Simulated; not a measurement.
# C6H7In: one molecule under many settings

Aim: run C6H7In under a spread of inputs, and see what each costs and gives.

Program: an electronic-structure code, Gaussian basis. Level of theory: the settings change from run to run. These are calculated values, not measurements.

## Step 1: The relaxed structure

The structure was relaxed beforehand with PBE0-D4 in a triple-zeta def2 set. In takes a core potential in def2 sets; no spin-orbit term is included.

SMILES `[InH2][c]1ccccc1`, 14 atoms, charge 0, spin multiplicity 1.

Atoms are counted from 1 here; the program's logs count them from 0.

Bond lengths: In1–C2 2.138 Å, In1–H8 1.726 Å, In1–H9 1.726 Å, C2–C3 1.397 Å, C2–C7 1.397 Å, C3–C4 1.388 Å, C3–H10 1.086 Å, C4–C5 1.387 Å, C4–H11 1.085 Å, C5–C6 1.387 Å, C5–H12 1.084 Å, C6–C7 1.388 Å, C6–H13 1.085 Å, C7–H14 1.086 Å. Angles: C2–In1–H8 118.7°, C2–In1–H9 118.7°, H8–In1–H9 122.6°, In1–C2–C3 121.1°, In1–C2–C7 121.0°, C3–C2–C7 117.9°, C2–C3–C4 121.2°, C2–C3–H10 120.0°, C4–C3–H10 118.8°, C3–C4–C5 119.9°, C3–C4–H11 120.0°, C5–C4–H11 120.0°, C4–C5–C6 119.9°, C4–C5–H12 120.1°, C6–C5–H12 120.1°, C5–C6–C7 119.9°, C5–C6–H13 120.0°, C7–C6–H13 120.0° and more.

## Step 2: LC-wPBE/x2c-TZVPPall

Options: atoms shaken by 0.08 Å, a point charge of 1.00 e beside it, the search for lower states set to full.

The input, in.yaml:

```yaml
crystal:
  periodic: [false, false, false]
  atoms:
    - {symbol: In, position_ang: [-0.232911, -1.870386, 2.257992]}
    - {symbol: C, position_ang: [0.014830, -0.495546, 0.501784]}
    - {symbol: C, position_ang: [-0.176007, -0.860258, -0.900972]}
    - {symbol: C, position_ang: [-0.079543, 0.072435, -1.855393]}
    - {symbol: C, position_ang: [0.174028, 1.247353, -1.528605]}
    - {symbol: C, position_ang: [0.353330, 1.725922, -0.242188]}
    - {symbol: C, position_ang: [0.126681, 0.961058, 0.677550]}
    - {symbol: H, position_ang: [-0.638895, -3.645323, 1.830739]}
    - {symbol: H, position_ang: [-0.164447, -1.225918, 3.785598]}
    - {symbol: H, position_ang: [-0.448934, -2.067969, -1.064881]}
    - {symbol: H, position_ang: [-0.022274, -0.287913, -2.767805]}
    - {symbol: H, position_ang: [0.303275, 2.034053, -2.389001]}
    - {symbol: H, position_ang: [0.464597, 2.720221, 0.121779]}
    - {symbol: H, position_ang: [0.232167, 1.243838, 1.671075]}
basis:
  gaussian: {orbitals: x2c-TZVPPall, point_charges: [{charge: 1.00, position_ang: [3.946, 0.244, 0.606]}]}
hamiltonian: {xc: {name: LC-wPBE}}
scf: {lower_state_search: full}
output: {forces: true}
```

Command:

```sh
$ dft run in.yaml --threads 4 --pin off --events-out ev --progress --plain --max-ram 11315MiB
```

What it wrote, cut to the lines that bear on the results:

```text
Functional definition: LC-wPBE
  name "LC-wPBE"
  cite "Vydrov & Scuseria, J. Chem. Phys. 125, 234109 (2006) doi:10.1063/1.2409292"
  cite "Heyd & Scuseria, J. Chem. Phys. 120, 7274 (2004) doi:10.1063/1.1668634"
  cite "Ernzerhof & Perdew, J. Chem. Phys. 109, 3313 (1998) doi:10.1063/1.476928"
  cite "Perdew, Burke & Ernzerhof, Phys. Rev. Lett. 77, 3865 (1996) doi:10.1103/PhysRevLett.77.3865"
  parent pbe
[...]
2046 factors; their error is unknown
574 factors; integrals over basis functions are off by at most 2.3e-5 eV
[...]
mean field -166351.68677634 eV, -6113.3117318074 hartree, gradient 5.3e-5 eV, S^2 0.000000; 0 other end points of the search recorded, 0 dependent functions left out
[...]
reference -166351.68677635 eV, -6113.3117318077 hartree; 46, 46 occupied and 298, 298 virtual orbitals, 2046 factors
Total energy: -166351.68677635 eV, -6113.3117318077 hartree
Relativity: scalar
Atom 0 at    -0.232911    -1.870386     2.257992 Å, force    -0.725991    -1.127939    -1.968801 eV/Å
Atom 1 at     0.014830    -0.495546     0.501784 Å, force    -1.230584     0.377027    -2.218736 eV/Å
Atom 2 at    -0.176007    -0.860258    -0.900972 Å, force    -0.551941    -5.571789     6.307905 eV/Å
Atom 3 at    -0.079543     0.072435    -1.855393 Å, force    -0.917030    -5.101740     0.484845 eV/Å
Atom 4 at     0.174028     1.247353    -1.528605 Å, force     2.472123    10.788563    -2.133343 eV/Å
Atom 5 at     0.353330     1.725922    -0.242188 Å, force     0.343710     6.172685    -6.470304 eV/Å
Atom 6 at     0.126681     0.961058     0.677550 Å, force    -0.390354   -10.542782     7.597547 eV/Å
Atom 7 at    -0.638895    -3.645323     1.830739 Å, force     0.465818     1.573280     0.361373 eV/Å
Atom 8 at    -0.164447    -1.225918     3.785598 Å, force     0.169774     0.245098     0.540547 eV/Å
Atom 9 at    -0.448934    -2.067969    -1.064881 Å, force     1.005551     3.648307    -0.058599 eV/Å
Atom 10 at    -0.022274    -0.287913    -2.767805 Å, force    -0.401156    -1.070709    -4.797053 eV/Å
Atom 11 at     0.303275     2.034053    -2.389001 Å, force    -0.186220    -1.512417     1.656133 eV/Å
Atom 12 at     0.464597     2.720221     0.121779 Å, force     0.353977     1.249627    -1.112830 eV/Å
Atom 13 at     0.232167     1.243838     1.671075 Å, force    -0.119626     0.837821     1.902104 eV/Å
Dipole moment:    -0.348374    -0.016730     0.016152 e Å
```

It took 10 s on 4 threads of Arm Neoverse V2, shared host; peak memory 1 GiB.

Largest force 13.001 eV/Å, dipole 1.68 D.

## Step 3: B3LYP5/def2-SVPD

Options: multiplicity 3, a point charge of 1.00 e beside it, relativity set to none.

The input, in.yaml:

```yaml
crystal:
  periodic: [false, false, false]
  atoms:
    - {symbol: In, position_ang: [-0.245877, -1.848049, 2.155147]}
    - {symbol: C, position_ang: [-0.061616, -0.461834, 0.538452]}
    - {symbol: C, position_ang: [-0.208208, -0.877263, -0.787747]}
    - {symbol: C, position_ang: [-0.089148, 0.020252, -1.839365]}
    - {symbol: C, position_ang: [0.180090, 1.356498, -1.581681]}
    - {symbol: C, position_ang: [0.329527, 1.791176, -0.272811]}
    - {symbol: C, position_ang: [0.209319, 0.888648, 0.774380]}
    - {symbol: H, position_ang: [-0.578665, -3.502682, 1.794584]}
    - {symbol: H, position_ang: [-0.053204, -1.269392, 3.769664]}
    - {symbol: H, position_ang: [-0.419222, -1.919109, -1.010966]}
    - {symbol: H, position_ang: [-0.206450, -0.322652, -2.861638]}
    - {symbol: H, position_ang: [0.273583, 2.059790, -2.401702]}
    - {symbol: H, position_ang: [0.540050, 2.835286, -0.068127]}
    - {symbol: H, position_ang: [0.329820, 1.249321, 1.791820]}
basis:
  gaussian: {orbitals: def2-SVPD, point_charges: [{charge: 1.00, position_ang: [4.157, 0.711, 0.492]}]}
magnetization: {spin_polarized: true, initial_magnetization: 2}
hamiltonian: {xc: {name: B3LYP5}, pseudopotentials: {relativity: none}}
output: {forces: true}
```

Same command.

What it wrote, cut to the lines that bear on the results:

```text
Functional definition: B3LYP5
  name "B3LYP5"
  cite "Stephens, Devlin, Chabalowski & Frisch, J. Phys. Chem. 98, 11623 (1994) doi:10.1021/j100096a001"
  cite "Becke, Phys. Rev. A 38, 3098 (1988) doi:10.1103/PhysRevA.38.3098"
  cite "Lee, Yang & Parr, Phys. Rev. B 37, 785 (1988) doi:10.1103/PhysRevB.37.785"
  cite "Vosko, Wilk & Nusair, Can. J. Phys. 58, 1200 (1980) doi:10.1139/p80-159"
[...]
1851 factors; their error is unknown
[...]
mean field -11496.22726948 eV, -422.4785597306 hartree, gradient 2.1e-7 eV, S^2 2.007133; 9 other end points of the search recorded, 0 dependent functions left out
[...]
reference -11496.22760741 eV, -422.4785721493 hartree; 33, 31 occupied and 175, 177 virtual orbitals, 1851 factors
Total energy: -11496.22760741 eV, -422.4785721493 hartree
Atom 0 at    -0.245877    -1.848049     2.155147 Å, force     0.235339    -1.477151     1.731925 eV/Å
[...]
Atom 4 at     0.180090     1.356498    -1.581681 Å, force     0.170315     0.475332    -0.617857 eV/Å
Atom 5 at     0.329527     1.791176    -0.272811 Å, force     0.265439    -0.050793     0.005736 eV/Å
Atom 6 at     0.209319     0.888648     0.774380 Å, force     0.017032     0.293842     1.627412 eV/Å
Atom 7 at    -0.578665    -3.502682     1.794584 Å, force    -0.105163     0.071814    -0.614674 eV/Å
Atom 8 at    -0.053204    -1.269392     3.769664 Å, force     0.005686     0.598464    -0.140497 eV/Å
Atom 9 at    -0.419222    -1.919109    -1.010966 Å, force    -0.133685    -0.201208    -0.158347 eV/Å
Atom 10 at    -0.206450    -0.322652    -2.861638 Å, force    -0.051919    -0.244142    -0.169131 eV/Å
Atom 11 at     0.273583     2.059790    -2.401702 Å, force    -0.088182     0.186951    -0.197889 eV/Å
Atom 12 at     0.540050     2.835286    -0.068127 Å, force     0.000388     0.249125     0.218599 eV/Å
Atom 13 at     0.329820     1.249321     1.791820 Å, force    -0.101821     0.206400     0.251698 eV/Å
Dipole moment:    -0.548164     0.066607    -0.322411 e Å
```

It took 2.3 min on 4 threads of Arm Neoverse V2, shared host; peak memory 1.4 GiB.

Largest force 2.532 eV/Å, dipole 3.07 D, ⟨S²⟩ 2.007.

## Step 4: CAM-B3LYP/def2-mTZVP

Set apart from the defaults: D4 dispersion.

Changes to in.yaml since step 3:

```diff
@@ -18,5 +18,4 @@
 basis:
-  gaussian: {orbitals: def2-SVPD, point_charges: [{charge: 1.00, position_ang: [4.157, 0.711, 0.492]}]}
-magnetization: {spin_polarized: true, initial_magnetization: 2}
-hamiltonian: {xc: {name: B3LYP5}, pseudopotentials: {relativity: none}}
+  gaussian: {orbitals: def2-mTZVP}
+hamiltonian: {xc: {name: CAM-B3LYP}, dispersion: d4}
 output: {forces: true}
```

The command is unchanged.

What it wrote, cut to the lines that bear on the results:

```text
Functional definition: CAM-B3LYP
  name "CAM-B3LYP"
  cite "Yanai, Tew & Handy, Chem. Phys. Lett. 393, 51 (2004) doi:10.1016/j.cplett.2004.06.011"
  cite "Iikura, Tsuneda, Yanai & Hirao, J. Chem. Phys. 115, 3540 (2001) doi:10.1063/1.1383587"
  cite "Becke, Phys. Rev. A 38, 3098 (1988) doi:10.1103/PhysRevA.38.3098"
  cite "Lee, Yang & Parr, Phys. Rev. B 37, 785 (1988) doi:10.1103/PhysRevB.37.785"
  cite "Vosko, Wilk & Nusair, Can. J. Phys. 58, 1200 (1980) doi:10.1139/p80-159"
[...]
  # Exact exchange under (alpha + beta erf(omega r))/r, Becke's under what is left of 1/r.
[...]
1744 factors; integrals over basis functions are off by at most 1.1e-3 eV
465 factors; integrals over basis functions are off by at most 8.2e-6 eV
[...]
mean field -11506.35129342 eV, -422.8506107481 hartree, gradient 2.9e-5 eV, S^2 0.000000; 0 other end points of the search recorded, 0 dependent functions left out
[...]
Atom 4 at     0.180090     1.356498    -1.581681 Å, force    -0.002061    -0.016513     0.018947 eV/Å
Atom 5 at     0.329527     1.791176    -0.272811 Å, force    -0.004498    -0.022786    -0.004659 eV/Å
Atom 6 at     0.209319     0.888648     0.774380 Å, force    -0.002764    -0.000747    -0.040670 eV/Å
Atom 7 at    -0.578665    -3.502682     1.794584 Å, force    -0.001640    -0.002635     0.008349 eV/Å
Atom 8 at    -0.053204    -1.269392     3.769664 Å, force    -0.002565    -0.007352     0.003660 eV/Å
Atom 9 at    -0.419222    -1.919109    -1.010966 Å, force     0.013469     0.069538     0.004778 eV/Å
Atom 10 at    -0.206450    -0.322652    -2.861638 Å, force     0.006556     0.019626     0.057026 eV/Å
Atom 11 at     0.273583     2.059790    -2.401702 Å, force    -0.005164    -0.038254     0.044575 eV/Å
Atom 12 at     0.540050     2.835286    -0.068127 Å, force    -0.011637    -0.058248    -0.011957 eV/Å
Atom 13 at     0.329820     1.249321     1.791820 Å, force    -0.006230    -0.014084    -0.069201 eV/Å
Dipole moment:     0.012434     0.099058    -0.115231 e Å
```

Run time: 4.9 s. Hardware: 4 threads of Arm Neoverse V2, shared host.

Largest force 0.093 eV/Å, dipole 0.73 D.

## Step 5: wPBEh/def2-mTZVPP

Set apart from the defaults: coordinates scaled by 1.25, a point charge of -1.00 e beside it, the search for lower states set to off.

The input, in.yaml:

```yaml
crystal:
  periodic: [false, false, false]
  atoms:
    - {symbol: In, position_ang: [-0.307346, -2.310061, 2.693933]}
    - {symbol: C, position_ang: [-0.077020, -0.577293, 0.673065]}
    - {symbol: C, position_ang: [-0.260260, -1.096578, -0.984684]}
    - {symbol: C, position_ang: [-0.111434, 0.025315, -2.299207]}
    - {symbol: C, position_ang: [0.225113, 1.695622, -1.977102]}
    - {symbol: C, position_ang: [0.411909, 2.238970, -0.341013]}
    - {symbol: C, position_ang: [0.261649, 1.110810, 0.967976]}
    - {symbol: H, position_ang: [-0.723331, -4.378353, 2.243229]}
    - {symbol: H, position_ang: [-0.066506, -1.586740, 4.712081]}
    - {symbol: H, position_ang: [-0.524027, -2.398886, -1.263707]}
    - {symbol: H, position_ang: [-0.258063, -0.403315, -3.577047]}
    - {symbol: H, position_ang: [0.341979, 2.574737, -3.002128]}
    - {symbol: H, position_ang: [0.675063, 3.544107, -0.085158]}
    - {symbol: H, position_ang: [0.412275, 1.561652, 2.239775]}
basis:
  gaussian: {orbitals: def2-mTZVPP, point_charges: [{charge: -1.00, position_ang: [4.455, 0.689, -0.471]}]}
hamiltonian: {xc: {name: wPBEh}}
scf: {lower_state_search: off}
output: {forces: true}
```

The command is unchanged.

What it wrote, cut to the lines that bear on the results:

```text
Functional definition: wPBEh
  name "wPBEh"
  cite "Heyd, Scuseria & Ernzerhof, J. Chem. Phys. 118, 8207 (2003) doi:10.1063/1.1564060"
  cite "Krukau, Vydrov, Izmaylov & Scuseria, J. Chem. Phys. 125, 224106 (2006) doi:10.1063/1.2404663"
  cite "Heyd & Scuseria, J. Chem. Phys. 120, 7274 (2004) doi:10.1063/1.1668634"
  cite "Ernzerhof & Perdew, J. Chem. Phys. 109, 3313 (1998) doi:10.1063/1.476928"
  cite "Perdew, Burke & Ernzerhof, Phys. Rev. Lett. 77, 3865 (1996) doi:10.1103/PhysRevLett.77.3865"
  parent pbe
[...]
1826 factors; integrals over basis functions are off by at most 1.1e-3 eV
135 factors; integrals over basis functions are off by at most 5.4e-7 eV
[...]
mean field -11486.70338211 eV, -422.1285633255 hartree, gradient 1.7e-6 eV, S^2 0.000000; 0 other end points of the search recorded, 0 dependent functions left out
[...]
Atom 6 at     0.261649     1.110810     0.967976 Å, force    -0.266590    -0.332134    -2.220847 eV/Å
Atom 7 at    -0.723331    -4.378353     2.243229 Å, force     0.402314     2.102168     0.486674 eV/Å
Atom 8 at    -0.066506    -1.586740     4.712081 Å, force    -0.281632    -0.770325    -2.056773 eV/Å
Atom 9 at    -0.524027    -2.398886    -1.263707 Å, force     0.958721     4.592354     1.008710 eV/Å
Atom 10 at    -0.258063    -0.403315    -3.577047 Å, force     0.555003     1.517301     4.522854 eV/Å
Atom 11 at     0.341979     2.574737    -3.002128 Å, force    -0.369019    -3.150672     3.661616 eV/Å
Atom 12 at     0.675063     3.544107    -0.085158 Å, force    -0.866288    -4.673743    -0.922415 eV/Å
Atom 13 at     0.412275     1.561652     2.239775 Å, force    -0.481438    -1.635994    -4.520894 eV/Å
Dipole moment:     0.360744     0.180158    -0.046223 e Å
Checks for a lower state left out: stability, starts, cluster_reference, orbital_swaps, neighbouring_geometries, increment
```

It took 3.9 s on 4 threads of Arm Neoverse V2, shared host.

Largest force 4.845 eV/Å, dipole 1.95 D.

## Step 6: revPBE0/def2-TZVPP

This run has atoms shaken by 0.03 Å.

The input, in.yaml:

```yaml
crystal:
  periodic: [false, false, false]
  atoms:
    - {symbol: In, position_ang: [-0.271925, -1.863538, 2.132605]}
    - {symbol: C, position_ang: [-0.098154, -0.461423, 0.511766]}
    - {symbol: C, position_ang: [-0.238011, -0.816269, -0.808459]}
    - {symbol: C, position_ang: [-0.108195, -0.001394, -1.863591]}
    - {symbol: C, position_ang: [0.169953, 1.362424, -1.546491]}
    - {symbol: C, position_ang: [0.332010, 1.777656, -0.309382]}
    - {symbol: C, position_ang: [0.218915, 0.922644, 0.773458]}
    - {symbol: H, position_ang: [-0.557402, -3.499538, 1.841567]}
    - {symbol: H, position_ang: [-0.021390, -1.245916, 3.819811]}
    - {symbol: H, position_ang: [-0.428446, -1.930807, -1.041107]}
    - {symbol: H, position_ang: [-0.178192, -0.300630, -2.851515]}
    - {symbol: H, position_ang: [0.247021, 2.091164, -2.401378]}
    - {symbol: H, position_ang: [0.535988, 2.811703, -0.030048]}
    - {symbol: H, position_ang: [0.341210, 1.266353, 1.791758]}
basis:
  gaussian: {orbitals: def2-TZVPP}
hamiltonian: {xc: {name: revPBE0}}
```

The command is unchanged.

What it wrote, cut to the lines that bear on the results:

```text
Functional definition: revPBE0
  name "revPBE0"
  cite "Zhang & Yang, Phys. Rev. Lett. 80, 890 (1998) doi:10.1103/PhysRevLett.80.890"
  cite "Adamo & Barone, J. Chem. Phys. 110, 6158 (1999) doi:10.1063/1.478522"
  cite "Perdew, Burke & Ernzerhof, Phys. Rev. Lett. 77, 3865 (1996) doi:10.1103/PhysRevLett.77.3865"
[...]
1974 factors; their error is unknown
[...]
mean field -11509.03281617 eV, -422.9491548916 hartree, gradient 2.9e-5 eV, S^2 0.000000; 0 other end points of the search recorded, 0 dependent functions left out
reference -11509.03287668 eV, -422.9491571152 hartree; 32, 32 occupied and 302, 302 virtual orbitals, 1974 factors
Total energy: -11509.03287668 eV, -422.9491571152 hartree
```

It took 5.5 s on 4 threads of Arm Neoverse V2, shared host; peak memory 0.9 GiB.

## Step 7: RPBE/def2-TZVPD

Options: unrestricted orbitals, a point charge of -1.00 e beside it, D3(BJ) dispersion.

The input, in.yaml:

```yaml
crystal:
  periodic: [false, false, false]
  atoms:
    - {symbol: In, position_ang: [-0.245877, -1.848049, 2.155147]}
    - {symbol: C, position_ang: [-0.061616, -0.461834, 0.538452]}
    - {symbol: C, position_ang: [-0.208208, -0.877263, -0.787747]}
    - {symbol: C, position_ang: [-0.089148, 0.020252, -1.839365]}
    - {symbol: C, position_ang: [0.180090, 1.356498, -1.581681]}
    - {symbol: C, position_ang: [0.329527, 1.791176, -0.272811]}
    - {symbol: C, position_ang: [0.209319, 0.888648, 0.774380]}
    - {symbol: H, position_ang: [-0.578665, -3.502682, 1.794584]}
    - {symbol: H, position_ang: [-0.053204, -1.269392, 3.769664]}
    - {symbol: H, position_ang: [-0.419222, -1.919109, -1.010966]}
    - {symbol: H, position_ang: [-0.206450, -0.322652, -2.861638]}
    - {symbol: H, position_ang: [0.273583, 2.059790, -2.401702]}
    - {symbol: H, position_ang: [0.540050, 2.835286, -0.068127]}
    - {symbol: H, position_ang: [0.329820, 1.249321, 1.791820]}
basis:
  gaussian: {orbitals: def2-TZVPD, point_charges: [{charge: -1.00, position_ang: [3.558, 0.244, 0.538]}]}
magnetization: {spin_polarized: true, initial_magnetization: 0}
hamiltonian: {xc: {name: RPBE}, dispersion: d3bj}
```

The command is unchanged.

What it wrote:

```text
Functional definition: RPBE
  name "RPBE"
  cite "Hammer, Hansen & Nørskov, Phys. Rev. B 59, 7413 (1999) doi:10.1103/PhysRevB.59.7413"
  cite "Perdew, Burke & Ernzerhof, Phys. Rev. Lett. 77, 3865 (1996) doi:10.1103/PhysRevLett.77.3865"
  parameter kappa = 0.804
  parameter beta = 0.06672455060314922
  exchange = rpbe_x(kappa = kappa, mu = beta*pi^2/3)
  correlation = pbe_c(beta = beta)
1832 factors; their error is unknown
mean field evaluation 1: about -11497.0965 eV, gradient 5.6e1 eV
mean field evaluation 2: about -11335.2891 eV, gradient 1.5e2 eV
mean field evaluation 4: about -11513.5320 eV, gradient 7.2e0 eV
mean field evaluation 8: about -11513.7655 eV, gradient 2.2e-1 eV
mean field evaluation 16: about -11513.7026 eV, gradient 3.8e-3 eV
mean field -11513.70256489 eV, -423.1207649918 hartree, gradient 4.9e-5 eV, S^2 0.000000; 0 other end points of the search recorded, 0 dependent functions left out
reference -11513.70263611 eV, -423.1207676089 hartree; 32, 32 occupied and 309, 309 virtual orbitals, 1832 factors
Total energy: -11515.86535275 eV, -423.2002459797 hartree
```

Run time: 10 s. Hardware: 4 threads of Arm Neoverse V2, shared host.

⟨S²⟩ 0.000.

## Step 8: revPBE0/def2-SVPD

Set apart from the defaults: charge +1, multiplicity 2, D3(BJ) dispersion.

Changes to in.yaml since step 7:

```diff
@@ -18,4 +18,5 @@
 basis:
-  gaussian: {orbitals: def2-TZVPD, point_charges: [{charge: -1.00, position_ang: [3.558, 0.244, 0.538]}]}
-magnetization: {spin_polarized: true, initial_magnetization: 0}
-hamiltonian: {xc: {name: RPBE}, dispersion: d3bj}
+  gaussian: {orbitals: def2-SVPD}
+total_charge: 1
+magnetization: {spin_polarized: true, initial_magnetization: 1}
+hamiltonian: {xc: {name: revPBE0}, dispersion: d3bj}
```

Same command.

What it wrote, cut to the lines that bear on the results:

```text
Functional definition: revPBE0
  name "revPBE0"
  cite "Zhang & Yang, Phys. Rev. Lett. 80, 890 (1998) doi:10.1103/PhysRevLett.80.890"
  cite "Adamo & Barone, J. Chem. Phys. 110, 6158 (1999) doi:10.1063/1.478522"
  cite "Perdew, Burke & Ernzerhof, Phys. Rev. Lett. 77, 3865 (1996) doi:10.1103/PhysRevLett.77.3865"
[...]
1877 factors; their error is unknown
[...]
mean field -11493.83289659 eV, -422.3905681498 hartree, gradient 7.5e-6 eV, S^2 0.767697; 7 other end points of the search recorded, 0 dependent functions left out
reference -11493.83295369 eV, -422.3905702483 hartree; 32, 31 occupied and 176, 177 virtual orbitals, 1877 factors
Total energy: -11494.67506662 eV, -422.4215173279 hartree
```

Wall time 2 min (4 threads of Arm Neoverse V2, shared host); peak memory 1.3 GiB.

⟨S²⟩ 0.768.

(Continued in part 2 of 2.)
